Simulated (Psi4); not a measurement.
# PBE0/def2-SVPD (core potential) run of CH3I (methyl iodide)

What is the vertical singlet–triplet gap of CH3I (methyl iodide) at PBE0/def2-SVPD (core potential)? 

The results are computed with Psi4 1.11.

3 further runs of the same task are left out: 3 that didn't finish.

**What was measured.**

From NIST CCCBDB, for the gas: dipole moment 1.62 D.

How close the calculation comes is told below.

## 1. Starting point

CH3I: 5 atoms, total charge 0, spin state singlet. SMILES: `CI`. The shape is that of a PBE0-D4/def2-TZVP optimisation.

Bond lengths: C1–I2 2.129 Å, C1–H3 1.086 Å, C1–H4 1.086 Å, C1–H5 1.086 Å. Angles: I2–C1–H3 107.7°, I2–C1–H4 107.7°, I2–C1–H5 107.7°, H3–C1–H4 111.2°, H3–C1–H5 111.2°, H4–C1–H5 111.2°.

## 2. The energy at PBE0/def2-SVPD (core potential)

The input, input.json:

```json
{
  "schema_name": "qcschema_input",
  "schema_version": 1,
  "molecule": {
    "schema_name": "qcschema_molecule",
    "schema_version": 2,
    "symbols": ["C", "I", "H", "H", "H"],
    "geometry": [-0.08333692, -0.30751513, 0.28946825, 0.6955326, 2.56649374, -2.41593926, 1.43742018, -1.68108146, 0.19547327, -0.16673054, 0.58093961, 2.13661884, -1.88288532, -1.15881785, -0.2056211],
    "molecular_charge": 0,
    "molecular_multiplicity": 1,
    "fix_symmetry": "c1",
    "fix_com": true,
    "fix_orientation": true
  },
  "driver": "energy",
  "model": {
    "method": "pbe0",
    "basis": "def2-SVPD"
  },
  "keywords": {
    "reference": "rks",
    "puream": true,
    "e_convergence": 1e-09,
    "d_convergence": 1e-08,
    "scf_type": "pk",
    "dft_radial_points": 99,
    "dft_spherical_points": 590,
    "scf_properties": ["LOWDIN_CHARGES", "DIPOLE", "MAYER_INDICES"]
  }
}
```

The run is started by

```
$ psi4 --qcschema input.json -n 1 --memory 1600MB
```

stdout:

```text
[...]
    !!!  WARNING: ECP capability is in beta. Please check occupations closely.  !!!
[...]
  Running in c1 symmetry.
[...]
  Nuclear repulsion =   61.822912964280881
[...]
  Multiplicity = 1
[...]
  Nalpha       = 17
  Nbeta        = 17
[...]
    Number of basis functions: 79
[...]
   @RKS iter   1:  -337.13126798755474   -1.95955e+00   1.05503e-02 ADIIS/DIIS
[...]
   @RKS iter  10:  -337.54207518804571   -2.33058e-12   4.25081e-09 DIIS
[...]
    Orbital Energies [Eh]
    ---------------------
    Doubly Occupied:
       1A    -10.284668     2A     -6.895838     3A     -4.913435
       4A     -4.898340     5A     -4.898340     6A     -1.940122
       7A     -1.935184     8A     -1.935184     9A     -1.922298
      10A     -1.922298    11A     -0.776167    12A     -0.658895
      13A     -0.456229    14A     -0.456226    15A     -0.374859
      16A     -0.268453    17A     -0.268453
[...]
  @RKS Final Energy:  -337.54207518804571
   => Energetics <=
    Nuclear Repulsion Energy =             61.8229129642808815
    One-Electron Energy =                -693.8014998708150642
    Two-Electron Energy =                 316.2941337944554334
    DFT Exchange-Correlation Energy =     -21.8576220759670434
    Empirical Dispersion Energy =           0.0000000000000000
    VV10 Nonlocal Energy =                  0.0000000000000000
    Total Energy =                       -337.5420751880457146
[...]
 Multipole Moments:
 ------------------------------------------------------------------------------------
     Multipole            Electronic (a.u.)      Nuclear  (a.u.)        Total (a.u.)
 ------------------------------------------------------------------------------------
 L = 1.  Multiply by 2.5417464519 to convert [e a0] to [Debye]
 Dipole X            :        -16.4051690           16.2760978           -0.1290712
 Dipole Y            :        -60.5345569           60.0582930           -0.4762638
 Dipole Z            :         56.9835291          -56.5352010            0.4483281
 Magnitude           :                                                    0.6666969
[...]
```

The result, in JSON:

```text
{
 "driver": "energy",
 "model": {
  "method": "pbe0",
  "basis": "def2-SVPD"
 },
 "success": true,
 "return_result": -337.5420751880457,
 "properties": {
  "calcinfo_nbasis": 79,
  "calcinfo_nmo": 79,
  "calcinfo_nalpha": 17,
  "calcinfo_nbeta": 17,
  "calcinfo_natom": 5,
  "nuclear_repulsion_energy": 61.82291296428088,
  "return_energy": -337.5420751880457,
  "scf_one_electron_energy": -693.8014998708151,
  "scf_two_electron_energy": 316.29413379445543,
  "scf_xc_energy": -21.857622075967043,
  "scf_dipole_moment": [-0.12907118359203906, -0.4762638436280824, 0.4483281414412801],
  "scf_total_energy": -337.5420751880457,
  "scf_iterations": 10
 }
}
```

Wall time 9.9 s (1 thread of Intel Xeon Platinum 8488C (Sapphire Rapids), shared host); peak memory 0.9 GiB.

## 3. The triplet: energy and gradient at UPBE0/def2-SVPD (core potential)

The input, run.py:

```python
import numpy as np
from ase.calculators.psi4 import Psi4
from ase import Atoms

atoms = Atoms(['C', 'I', 'H', 'H', 'H'], positions=[
    [-0.044100, -0.162730, 0.153180],
    [0.368060, 1.358130, -1.278460],
    [0.760650, -0.889590, 0.103440],
    [-0.088230, 0.307420, 1.130650],
    [-0.996380, -0.613220, -0.108810],
])
calc = Psi4(atoms=atoms, method='pbe0', basis='def2-SVPD', memory='1600MB', num_threads=1, charge=0, multiplicity=3, label='calc', reference='uks')
calc.psi4.set_options({'puream': True, 'e_convergence': 1e-09, 'd_convergence': 1e-08, 'scf_type': 'pk', 'dft_radial_points': 99, 'dft_spherical_points': 590, 'maxiter': 100})
atoms.calc = calc

forces = atoms.get_forces()
print(f'energy: {atoms.get_potential_energy():.6f} eV')
print('forces / eV A^-1')
print(np.round(forces, 5))
```

The run is started by

```
$ python run.py
```

calc.dat (excerpt; [...] marks lines left out):

```text
[...]
    !!!  WARNING: ECP capability is in beta. Please check occupations closely.  !!!
[...]
  Running in c1 symmetry.
[...]
  Nuclear repulsion =   61.822912910671484
[...]
  Multiplicity = 3
[...]
  Nalpha       = 18
  Nbeta        = 16
[...]
    Number of basis functions: 79
[...]
   @UKS iter   1:  -336.91886844775479   -1.75158e+00   1.09556e-02 DIIS/ADIIS
[...]
   @UKS iter  52:  -337.37671371590471   -1.32957e-10   3.61652e-09 DIIS
[...]
   @S^2 Observed:                2.004670007E+00
[...]
  @UKS Final Energy:  -337.37671371590471
   => Energetics <=
    Nuclear Repulsion Energy =             61.8229129106714836
    One-Electron Energy =                -692.7698899566853470
    Two-Electron Energy =                 315.4322908361099849
    DFT Exchange-Correlation Energy =     -21.8620275060007927
    Empirical Dispersion Energy =           0.0000000000000000
    VV10 Nonlocal Energy =                  0.0000000000000000
    Total Energy =                       -337.3767137159047138
[...]
 Multipole Moments:
 ------------------------------------------------------------------------------------
     Multipole            Electronic (a.u.)      Nuclear  (a.u.)        Total (a.u.)
 ------------------------------------------------------------------------------------
 L = 1.  Multiply by 2.5417464519 to convert [e a0] to [Debye]
 Dipole X            :          4.4256230           -4.4814188           -0.0557958
 Dipole Y            :         16.3357370          -16.5362928           -0.2005558
 Dipole Z            :        -15.3660358           15.5662439            0.2002081
 Magnitude           :                                                    0.2888236
[...]
  -Total Gradient:
     Atom            X                  Y                   Z
    ------   -----------------  -----------------  -----------------
       1        0.013740094905     0.057168058361    -0.039939040348
       2       -0.016995241809    -0.063670760980     0.057878101067
       3       -0.007393274448     0.006729374900    -0.003744447332
       4        0.000868916014    -0.004249256126    -0.012523697769
       5        0.009779620601     0.004023123648    -0.001671433506
[...]
```

On the terminal:

```text
energy: -9180.487993 eV
forces / eV A^-1
[[-0.70654 -2.9397   2.05375]
 [ 0.87393  3.27408 -2.97621]
 [ 0.38018 -0.34604  0.19255]
 [-0.04468  0.21851  0.64399]
 [-0.50289 -0.20688  0.08595]]
```

Run time: 53 s. Hardware: 1 thread of Intel Xeon Platinum 8488C (Sapphire Rapids), shared host; peak memory 0.91 GiB.

## 4. Summary of results

At PBE0/def2-SVPD (core potential):

| quantity | value |
| --- | --- |
| singlet: total energy | -337.54208 Eh |
| singlet: dipole moment | 1.69 D |
| singlet: HOMO energy | -7.30 eV |
| singlet: LUMO energy | -0.90 eV |
| singlet: HOMO–LUMO gap | 6.41 eV |
| triplet: total energy | -337.37671 Eh |
| triplet: dipole moment | 0.73 D |
| triplet: HOMO energy (highest over α and β) | -3.16 eV |
| triplet: ⟨S²⟩ | 2.005 |
| triplet: largest force on an atom | 4.510 eV/Å |
| vertical energy of the triplet above the singlet | 4.500 eV |

What this shows: At this shape the triplet lies 4.50 eV (434 kJ/mol) above the singlet. At PBE0/def2-SVPD: Experiment gives 1.62 D for the dipole moment (NIST CCCBDB), so the computed value is 0.07 D (5 %) too high.
